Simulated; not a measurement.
**Mg3H6SeO3: energies, forces and stress near the listed structure**

How do energy, forces, pressure and gap of Mg3H6SeO3 change under further strains and shifts? Each case is one self-consistent run.

Method: DFT r2SCAN, scalar-relativistic, plane waves, PAW.

1 further run of the same task is left out (set aside as unsound or not needed).

### Step 1. Starting point

It takes space group P1 (No. 1, triclinic). Conventional cell: a = 4.162 Å, b = 6.337 Å, c = 7.970 Å, α = 82.68°, β = 83.84°, γ = 76.87°. Mg (site symmetry 1) is surrounded by 1 H at 1.81 Å and 1 O at 1.93 Å and 1 Se at 2.49 Å. Around Mg (site symmetry 1) lie 1 H at 1.89 Å and 1 O at 1.93 Å and 2 Se at 2.57 to 2.58 Å. Mg (site symmetry 1) is surrounded by 4 O at 2.01 to 2.17 Å and 1 H at 2.17 Å and 1 Se at 2.78 Å. Around H (site symmetry 1) lie 1 O at 0.98 Å. H (site symmetry 1) has 1 H at 0.75 Å as nearest neighbours. Around H (site symmetry 1) lie 1 O at 0.99 Å. H (site symmetry 1) has 2 Mg at 1.81 to 1.89 Å as nearest neighbours. Only part of the 13 independent sites is listed.

Coordinates:

```cif
data_structure
_symmetry_space_group_name_H-M 'P1'
_symmetry_Int_Tables_number 1
_cell_length_a 4.1620
_cell_length_b 6.3371
_cell_length_c 7.9705
_cell_angle_alpha 82.681
_cell_angle_beta 83.836
_cell_angle_gamma 76.866
_cell_volume 202.38
loop_
_atom_site_label
_atom_site_type_symbol
_atom_site_symmetry_multiplicity
_atom_site_Wyckoff_symbol
_atom_site_fract_x
_atom_site_fract_y
_atom_site_fract_z
_atom_site_occupancy
Mg1 Mg 1 a 0.07632 0.09338 0.60659 1
Mg2 Mg 1 a 0.87480 0.53956 0.81866 1
Mg3 Mg 1 a 0.13608 0.00326 0.10968 1
H1 H 1 a 0.88440 0.20127 0.33725 1
H2 H 1 a 0.67884 0.56623 0.27515 1
H3 H 1 a 0.71633 0.25338 0.02921 1
H4 H 1 a 0.60236 0.98027 0.26359 1
H5 H 1 a 0.93380 0.38142 0.62762 1
H6 H 1 a 0.60281 0.49252 0.23257 1
Se1 Se 1 a 0.28892 0.78471 0.82129 1
O1 O 1 a 0.92861 0.29541 0.99189 1
O2 O 1 a 0.62323 0.97607 0.14046 1
O3 O 1 a 0.02522 0.06079 0.37431 1
```

The structure comes from the Materials Project (structure only).

### Step 2. A change within the space group

Against the listed cell: strain xx, yy, zz, yz, xz, xy = +0.2, +0.3, +1.8, +0.6, +0.1, +0.4 %; atoms moved by 0.06 Å root mean square, at most 0.10 Å.

Input file input.yaml:

```yaml
crystal:
  lattice:
    - [4.1723625541, 0.015316157, 0.0022890995]
    - [1.4662816493, 6.1934073727, 0.0364622346]
    - [0.8653914685, 0.8939059932, 8.0235520664]
  atoms:
    - { symbol: Mg, position: [0.0720511928, 0.0953723598, 0.6100571696] }
    - { symbol: Mg, position: [0.8593339628, 0.5530425342, 0.814484121] }
    - { symbol: Mg, position: [0.1465257137, -0.0100515975, 0.1091265855] }
    - { symbol: H, position: [0.8869857496, 0.2035069099, 0.3386065007] }
    - { symbol: H, position: [0.6890607765, 0.5594698109, 0.2762297552] }
    - { symbol: H, position: [0.7160609322, 0.2597712692, 0.0336148595] }
    - { symbol: H, position: [0.6051532779, 0.9765469581, 0.2679821682] }
    - { symbol: H, position: [0.9462699317, 0.3699492605, 0.6284500069] }
    - { symbol: H, position: [0.5965253641, 0.5022714695, 0.2259124458] }
    - { symbol: Se, position: [0.2779268303, 0.7860631788, 0.8195969889] }
    - { symbol: O, position: [0.9365100374, 0.2972585119, 0.9948696335] }
    - { symbol: O, position: [0.6149785042, 0.9724282251, 0.1388426746] }
    - { symbol: O, position: [0.0243492875, 0.0626404892, 0.3704990904] }
basis:
  ecutwfc: 500
kpoints:
  mp_grid: { grid: [6, 4, 4] }
hamiltonian:
  xc: r2scan
scf:
  occupations: { method: gaussian, width: 0.02 }
output:
  forces: true
  stress: true
  eigenvalues: true
```

Run with:

```
$ dft run input.yaml --threads 2 --pin off --max-ram 3584MiB --backend cpu --events-out ev --progress --plain --runs-dir out
```

The program printed (excerpt; [...] marks lines left out):

```text
Warning: RAYON_NUM_THREADS=2 ignored (pool sized by the plan → 2); use --threads N
[...]
Pseudopotentials: kind: paw
Pseudopotential: Mg, paw, valence charge 10, recommended cutoff 500 eV (meta_gga), Mg.paw
Pseudopotential: H, paw, valence charge 1, recommended cutoff 500 eV (meta_gga), H.paw
Pseudopotential: Se, paw, valence charge 16, recommended cutoff 500 eV (meta_gga), Se.paw
Pseudopotential: O, paw, valence charge 6, recommended cutoff 500 eV (meta_gga), O.paw
Functional definition: r2SCAN
[...]
Crystal: 13 atoms, lattice volume = 207.013 Å³
Basis set: ecut = 500 eV, 5269 PW (Γ), exchange–correlation on 128×192×240 points (64 copies of the dense FFT grid, shifted against one another)
Bands: 48, of which v1, the nominal top of the filled ones, is band 35 counted from 1 (34 counted from 0)
Symmetry: 1 space group operations
Space group: P1 (ITA 1), of the structure as read, at distance tolerance 5.9e-5 Å
k-points: 52 of 96 (time reversal used)
[...]
SCF iter   1: F=—  HF=-13065.246724 eV  |F-HF|=—  |Δ(HF+E_count)|=         —  Δρ=6.55e-3  dr2=8.82e-2  dr2_τ=3.12e-1  ethr=1.77e-3  ⟨swp⟩=6.9  Hψ=10980  notcnv=0  defer=111
[...]
SCF iter   9: F=-13065.177711 eV  HF=-13065.177711 eV  |F-HF|=1.65e-8  |Δ(HF+E_count)|=   2.10e-7  Δρ=2.12e-6  dr2=9.93e-9  dr2_τ=6.13e-10  ethr=1.43e-10  ⟨swp⟩=10.4  Hψ=9922  notcnv=0
[...]
SCF converged after 9 iterations
Free energy (F): -13065.177711 eV
[...]
E sigma→0 (E₀):  -13065.177711 eV
Fermi energy:    1.887959 eV
[...]
--- Forces (eV/Å), atoms counted from 1 ---
  atom   1  Mg    -0.15516891    -0.54069186    -1.02554456
  atom   2  Mg     0.20982448    -1.18006122     0.58849901
  atom   3  Mg    -0.61892438     0.90354683     0.14603266
  atom   4  H      0.01198154     0.18920294    -0.21036668
  atom   5  H     -0.63112509    -0.36305868    -0.33356925
  atom   6  H      1.43618743     0.25763345    -0.53633767
  atom   7  H     -0.23328768    -0.37424601    -3.08826597
  atom   8  H     -0.00060831     0.63663070     0.21404854
[...]
--- Stress (GPa, compression-positive) ---
       -3.150160      -0.347472      -0.450894
       -0.347473      -1.326281      -0.273103
       -0.450894      -0.273117      -6.332150
  P = ⅓ Tr σ = -3.6029 GPa (-36.029 kbar)
--- Band table (eV; the first three rows and the last of 52) ---
[...]
```

It took 91 s on 2 threads of Arm Neoverse N1, shared host; peak memory 1.1 GiB.

### Step 3. Changed: mp_grid.shift [0.5, 0.5, 0.5]

Edit input.yaml of step 2 so:

```diff
@@ -22,3 +22,3 @@
 kpoints:
-  mp_grid: { grid: [6, 4, 4] }
+  mp_grid: { grid: [6, 4, 4], shift: [0.5, 0.5, 0.5] }
 hamiltonian:
@@ -29,3 +29,3 @@
   forces: true
+  eigenvalues: true
   stress: true
-  eigenvalues: true
```

Run with:

```
$ dft run input.yaml --threads 2 --pin off --max-ram 3584MiB --backend cpu --events-out ev --progress --plain --runs-dir out
```

The program printed:

```text
Warning: RAYON_NUM_THREADS=2 ignored (pool sized by the plan → 2); use --threads N
Engine: dft, aarch64-unknown-linux-gnu
Pseudopotentials: kind: paw
Pseudopotential: Mg, paw, valence charge 10, recommended cutoff 500 eV (meta_gga), Mg.paw
Pseudopotential: H, paw, valence charge 1, recommended cutoff 500 eV (meta_gga), H.paw
Pseudopotential: Se, paw, valence charge 16, recommended cutoff 500 eV (meta_gga), Se.paw
Pseudopotential: O, paw, valence charge 6, recommended cutoff 500 eV (meta_gga), O.paw
Functional definition: r2SCAN
  parameter k0 = 0.174
  parameter k1 = 0.065
  parameter a1 = 4.9479
  exchange = r2scan_x(k0 = k0, k1 = k1, a1 = a1)
  correlation = r2scan_c
Crystal: 13 atoms, lattice volume = 207.013 Å³
Basis set: ecut = 500 eV, 5269 PW (Γ), exchange–correlation on 128×192×240 points (64 copies of the dense FFT grid, shifted against one another)
Bands: 48, of which v1, the nominal top of the filled ones, is band 35 counted from 1 (34 counted from 0)
Symmetry: 1 space group operations
Space group: P1 (ITA 1), of the structure as read, at distance tolerance 5.9e-5 Å
k-points: 48 of 96 (time reversal used)
Non-local potential: Mg, projectors of the file, l = 0: 3, l = 1: 2, l = 2: 1
Non-local potential: H, projectors of the file, l = 0: 2, l = 1: 1
Non-local potential: Se, projectors of the file, l = 0: 2, l = 1: 2, l = 2: 3, l = 3: 1
Non-local potential: O, projectors of the file, l = 0: 2, l = 1: 2, l = 2: 1
PAW form: soft (Blöchl's): semilocal exchange-correlation on the pseudo side does not see the compensation charge
PAW frozen core: Mg, regenerated for the run's functional (the file was generated under x = pbe(κ = 0.804, μ = 0.2195149727645171), c = pbe(β = 0.06672455060314922))
PAW frozen core: Se, regenerated for the run's functional (the file was generated under x = pbe(κ = 0.804, μ = 0.2195149727645171), c = pbe(β = 0.06672455060314922))
PAW frozen core: O, regenerated for the run's functional (the file was generated under x = pbe(κ = 0.804, μ = 0.2195149727645171), c = pbe(β = 0.06672455060314922))
PAW one-centre angular grid: Mg, 302 points (default); XC on 224 Gauss nodes
PAW one-centre angular grid: H, 302 points (default); XC on 160 Gauss nodes
PAW one-centre angular grid: Se, 590 points (default); XC on 160 Gauss nodes
PAW one-centre angular grid: O, 302 points (default); XC on 160 Gauss nodes
Initial density: superposition of atomic densities (neutral atoms: chi_scale 0, normalization atom), corrected by the library's trained network
Initial wavefunctions: pseudopotential atomic-orbital guess
Functional: x = r2scan, c = r2scan; τ floored in thin density (d = 2e-4 eV/Å³)
SCF iter   1: F=—  HF=-13065.246951 eV  |F-HF|=—  |Δ(HF+E_count)|=         —  Δρ=6.56e-3  dr2=8.83e-2  dr2_τ=3.13e-1  ethr=1.77e-3  ⟨swp⟩=7.0  Hψ=10239  notcnv=0  defer=92
preconditioner: auto → Resta (q_TF=auto, 2.277 Å⁻¹)  ε∞=2.7  [insulator: Δε(μ)=4.317 eV  Ē_g=10.826 eV  σ=0.020 eV  W_gap=1.00  n_scr=44 (ndim 8)  ℏωp=14.1 eV  f_vac=0.251  D(μ)=0.00/eV (n_scr^D=0)  ε∞_Penn≈2.7]
SCF iter   2: F=—  HF=-13065.182046 eV  |F-HF|=—  |Δ(HF+E_count)|=   6.49e-2  Δρ=3.36e-3  dr2=1.63e-2  dr2_τ=1.85e-3  ethr=1.26e-4  ⟨swp⟩=4.0  Hψ=4906  notcnv=0  defer=347
SCF iter   3: F=—  HF=-13065.178099 eV  |F-HF|=—  |Δ(HF+E_count)|=   3.95e-3  Δρ=1.07e-3  dr2=3.45e-3  dr2_τ=2.26e-4  ethr=2.32e-5  ⟨swp⟩=2.0  Hψ=2962  notcnv=0  defer=155
automatic band count: iteration 3 solves 44 bands in place of 48: the levels show a gap, and the empty bands left out lie too high to hold charge; the band table lists the bands solved (type scf.n_extra_bands for more)
SCF iter   4: F=—  HF=-13065.177926 eV  |F-HF|=—  |Δ(HF+E_count)|=   1.72e-4  Δρ=4.58e-4  dr2=3.92e-4  dr2_τ=4.37e-5  ethr=4.94e-6  ⟨swp⟩=2.0  Hψ=3002  notcnv=0  defer=155
SCF iter   5: F=—  HF=-13065.177983 eV  |F-HF|=—  |Δ(HF+E_count)|=   5.66e-5  Δρ=1.67e-4  dr2=5.68e-5  dr2_τ=5.46e-6  ethr=5.61e-7  ⟨swp⟩=2.0  Hψ=2908  notcnv=0  defer=155
SCF iter   6: F=—  HF=-13065.178010 eV  |F-HF|=—  |Δ(HF+E_count)|=   2.67e-5  Δρ=7.83e-5  dr2=1.14e-5  dr2_τ=1.36e-6  ethr=8.11e-8  ⟨swp⟩=2.0  Hψ=2930  notcnv=0  defer=155
SCF iter   7: F=—  HF=-13065.178014 eV  |F-HF|=—  |Δ(HF+E_count)|=   4.46e-6  Δρ=1.74e-5  dr2=7.91e-7  dr2_τ=5.05e-8  ethr=1.63e-8  ⟨swp⟩=2.0  Hψ=2824  notcnv=0  defer=155
SCF iter   8: F=—  HF=-13065.178015 eV  |F-HF|=—  |Δ(HF+E_count)|=   9.17e-7  Δρ=7.23e-6  dr2=1.25e-7  dr2_τ=1.01e-8  ethr=1.13e-9  ⟨swp⟩=2.1  Hψ=3501  notcnv=0  defer=155
SCF iter   9: F=-13065.178015 eV  HF=-13065.178015 eV  |F-HF|=1.62e-8  |Δ(HF+E_count)|=   2.09e-7  Δρ=2.15e-6  dr2=1.00e-8  dr2_τ=6.29e-10  ethr=1.43e-10  ⟨swp⟩=10.9  Hψ=9278  notcnv=0
SCF 1 converged in 9 iterations: F = -13065.178015 eV  dr2 = 1.00e-8
SCF converged after 9 iterations
Free energy (F): -13065.178015 eV
Harris-Foulkes:  -13065.178015 eV  (|F-HF|=1.62e-8)
Internal energy: -13065.178015 eV  (E = F + TS)
E sigma→0 (E₀):  -13065.178015 eV
Fermi energy:    1.955954 eV
--- Per-component energies (eV) ---
  E_band       = -1862.822807
  E_kinetic    = 954.439210
  E_local      = -11563.107897  (includes V_loc(G=0)·N_el)
  E_nonlocal   = -157.813061
  E_hartree    = 4760.529473
  E_xc         = -453.444240
  E_vxc        = -619.000671  (∫ρ·V_xc dr)
  E_paw        = -3296.956105  (= ΣΔE_a)
  E_vpaw       = -38.010409  (= ΣTr[D̂ρ^β])
  E_aug_tail   = 0.000245  (compensation charges beyond the density's cutoff)
  E_vtau       = 39.614955  (kinetic-family band-sum trace: ∫τ·v_τ [+ j·A + Jᵃ·Aᵃ] dr)
  E_ewald      = -3306.886423
  E_core_change = -1.939217  (= ΣΔE_core)
  E_smearing   = -0.000000  (= −TS)
  E_closure    = -0.000000  (closes the sum)
  Σ components = -13065.178015   (vs F -13065.178015, Δ=0.00e0)
--- Forces (eV/Å), atoms counted from 1 ---
  atom   1  Mg    -0.15535793    -0.54064690    -1.02559844
  atom   2  Mg     0.20981391    -1.18049665     0.58848372
  atom   3  Mg    -0.61893022     0.90365931     0.14615855
  atom   4  H      0.01199312     0.18919524    -0.21035663
  atom   5  H     -0.63114119    -0.36306192    -0.33356978
  atom   6  H      1.43618337     0.25761939    -0.53633352
  atom   7  H     -0.23330410    -0.37421354    -3.08821041
  atom   8  H     -0.00058884     0.63659468     0.21403660
  atom   9  H      0.52475770     0.35973397     0.50554550
  atom  10  Se     0.02904089     0.03885067     0.00484898
  atom  11  O     -1.46771613    -0.10170228    -0.04761530
  atom  12  O      0.78170265     0.16645694     2.94228267
  atom  13  O      0.11357756     0.00807115     0.84028342
  max |Σ_I F_I| component: 6.01e-5 eV/Å
--- Stress (GPa, compression-positive) ---
       -3.152899      -0.347584      -0.450754
       -0.347584      -1.325274      -0.272987
       -0.450754      -0.273001      -6.331768
  P = ⅓ Tr σ = -3.6033 GPa (-36.033 kbar)
--- Band table (eV; the first three rows and the last of 48) ---
  k-point 0: bands = ["-77.0614", "-76.6200", "-75.7344", "-46.0575", "-46.0519", "-46.0326", "-46.0214", "-46.0198", "-42.2786", "-42.1122", "-42.0958", "-41.7489", "-41.7365", "-41.6748", "-40.8821", "-40.8624", "-40.7654", "-18.8463", "-18.0236", "-17.4829", "-11.3689", "-5.2787", "-4.6438", "-4.4118", "-4.0814", "-3.0237", "-2.3931", "-1.8992", "-1.7053", "-1.1762", "-1.0565", "-0.7192", "-0.4502", "-0.3552", "-0.1957", "4.3454", "5.4432", "5.8415", "6.5317", "7.1971", "7.6358", "8.1922", "8.5359", "8.9193"]
  k-point 1: bands = ["-77.0614", "-76.6200", "-75.7344", "-46.0575", "-46.0519", "-46.0326", "-46.0214", "-46.0198", "-42.2786", "-42.1122", "-42.0958", "-41.7489", "-41.7365", "-41.6748", "-40.8821", "-40.8624", "-40.7654", "-18.8459", "-18.0242", "-17.4828", "-11.3689", "-5.2772", "-4.6431", "-4.4246", "-4.0774", "-2.9261", "-2.5468", "-1.8005", "-1.7008", "-1.2244", "-1.0562", "-0.7220", "-0.4270", "-0.3793", "-0.1967", "4.5116", "5.3097", "5.7829", "6.5909", "7.2401", "7.4390", "8.1544", "8.3460", "8.8982"]
  k-point 2: bands = ["-77.0614", "-76.6200", "-75.7344", "-46.0575", "-46.0519", "-46.0326", "-46.0214", "-46.0198", "-42.2786", "-42.1122", "-42.0958", "-41.7489", "-41.7365", "-41.6748", "-40.8821", "-40.8624", "-40.7654", "-18.8459", "-18.0242", "-17.4828", "-11.3689", "-5.2746", "-4.6445", "-4.4291", "-4.0738", "-2.9726", "-2.4437", "-1.9216", "-1.6500", "-1.1909", "-1.0199", "-0.7668", "-0.4363", "-0.3936", "-0.1983", "4.6582", "5.1513", "5.7809", "6.6560", "7.0901", "7.6205", "8.0104", "8.3259", "9.1459"]
  k-point 47: bands = ["-77.0614", "-76.6200", "-75.7343", "-46.0574", "-46.0518", "-46.0326", "-46.0214", "-46.0197", "-42.2789", "-42.1122", "-42.0957", "-41.7495", "-41.7369", "-41.6747", "-40.8820", "-40.8624", "-40.7672", "-18.7892", "-17.9828", "-17.5114", "-11.1803", "-5.3366", "-4.7701", "-4.4038", "-4.0853", "-3.2124", "-2.6230", "-2.0666", "-1.6170", "-1.2312", "-1.1689", "-0.9805", "-0.6036", "-0.3604", "-0.2232", "4.1585", "5.6371", "5.9750", "6.4974", "6.9221", "7.4579", "8.0548", "8.6101", "8.8322"]
```

Run time: 90 s. Hardware: 2 threads of Arm Neoverse N1, shared host; peak memory 1.1 GiB.

| run | ending | energy change | pressure (GPa) | gap (eV) | force (eV/Å) | cycles | time |
| --- | --- | --- | --- | --- | --- | --- | --- |
| step 2 | converged | 0 | -3.6 | 4.03 | 3.12 | 9 | 91 s |
| variant | converged | 0.0 meV/atom | -3.6 | 4.16 | 3.12 | 9 | 90 s |

Changing the k-point mesh moves the energy by 0.0 meV/atom, and the gap on the mesh goes from 4.03 to 4.16 eV. The energy is not variational in the mesh, so the sign tells nothing. A gap read on a mesh depends on which points the mesh holds, and a coarse mesh shifts the density too.

### Step 4. A change within the space group

Against the listed cell: strain xx, yy, zz, yz, xz, xy = +3.9, +8.7, -2.7, +2.9, -5.5, +3.4 %; atoms moved by 0.15 Å root mean square, at most 0.26 Å.

Input file input.yaml:

```yaml
crystal:
  lattice:
    - [4.3260651837, 0.1410085321, -0.2279526949]
    - [1.7058342495, 6.7565202701, 0.0979403695]
    - [0.4865619888, 1.1709288858, 7.6453225785]
  atoms:
    - { symbol: Mg, position: [0.0659031225, 0.1008203175, 0.6158215298] }
    - { symbol: Mg, position: [0.9064590523, 0.5397838895, 0.8225671703] }
    - { symbol: Mg, position: [0.1254215794, 0.0183465196, 0.1181500556] }
    - { symbol: H, position: [0.8685290765, 0.202323759, 0.3485856209] }
    - { symbol: H, position: [0.6604271468, 0.5592623891, 0.2655170815] }
    - { symbol: H, position: [0.7024257799, 0.2295680415, 0.0295739694] }
    - { symbol: H, position: [0.580091813, 1.0157061375, 0.2649641919] }
    - { symbol: H, position: [0.9294531575, 0.3963086981, 0.6181256851] }
    - { symbol: H, position: [0.6350737096, 0.4584756566, 0.2180921051] }
    - { symbol: Se, position: [0.2854182662, 0.7795004023, 0.8327666863] }
    - { symbol: O, position: [0.9236685305, 0.2929241846, 1.002555447] }
    - { symbol: O, position: [0.6347085171, 0.969781685, 0.1390000459] }
    - { symbol: O, position: [0.054152571, 0.0654662524, 0.3525511421] }
basis:
  ecutwfc: 500
kpoints:
  mp_grid: { grid: [6, 4, 4] }
hamiltonian:
  xc: r2scan
scf:
  occupations: { method: gaussian, width: 0.02 }
output:
  forces: true
  stress: true
  eigenvalues: true
```

Run with:

```
$ dft run input.yaml --threads 2 --pin off --max-ram 3584MiB --backend cpu --events-out ev --progress --plain --runs-dir out
```

The program printed (excerpt; [...] marks lines left out):

```text
Warning: RAYON_NUM_THREADS=2 ignored (pool sized by the plan → 2); use --threads N
[...]
Pseudopotentials: kind: paw
Pseudopotential: Mg, paw, valence charge 10, recommended cutoff 500 eV (meta_gga), Mg.paw
Pseudopotential: H, paw, valence charge 1, recommended cutoff 500 eV (meta_gga), H.paw
Pseudopotential: Se, paw, valence charge 16, recommended cutoff 500 eV (meta_gga), Se.paw
Pseudopotential: O, paw, valence charge 6, recommended cutoff 500 eV (meta_gga), O.paw
Functional definition: r2SCAN
[...]
Crystal: 13 atoms, lattice volume = 221.432 Å³
Basis set: ecut = 500 eV, 5603 PW (Γ), exchange–correlation on 128×216×240 points (64 copies of the dense FFT grid, shifted against one another)
Bands: 48, of which v1, the nominal top of the filled ones, is band 35 counted from 1 (34 counted from 0)
Symmetry: 1 space group operations
[...]
SCF converged after 9 iterations
Free energy (F): -13063.271078 eV
[...]
E sigma→0 (E₀):  -13063.271078 eV
Fermi energy:    1.370795 eV
[...]
--- Forces (eV/Å), atoms counted from 1 ---
  atom   1  Mg     0.18181638    -0.17809490    -0.72278850
  atom   2  Mg    -0.50950604    -0.27453656     0.41369570
  atom   3  Mg     0.42972258    -0.99565746    -0.59731710
  atom   4  H      1.81356682    -2.63683593    -0.99990897
  atom   5  H     -1.15425904    -2.60197330    -1.17517418
  atom   6  H      3.47919036     1.66207270    -1.04639383
  atom   7  H      0.71219032    -1.74538701    -3.44131954
  atom   8  H      0.15623333    -0.66409737     0.13711119
[...]
--- Stress (GPa, compression-positive) ---
       -7.321636      -1.310556       2.714607
       -1.310553      -9.200314      -2.184461
        2.714609      -2.184461      -3.835939
  P = ⅓ Tr σ = -6.7860 GPa (-67.860 kbar)
--- Band table (eV; the first three rows and the last of 52) ---
[...]
```

Run time: 1.7 min. Hardware: 2 threads of Arm Neoverse N1, shared host; peak memory 1.1 GiB.

(Part 1 of 2 ends here.)
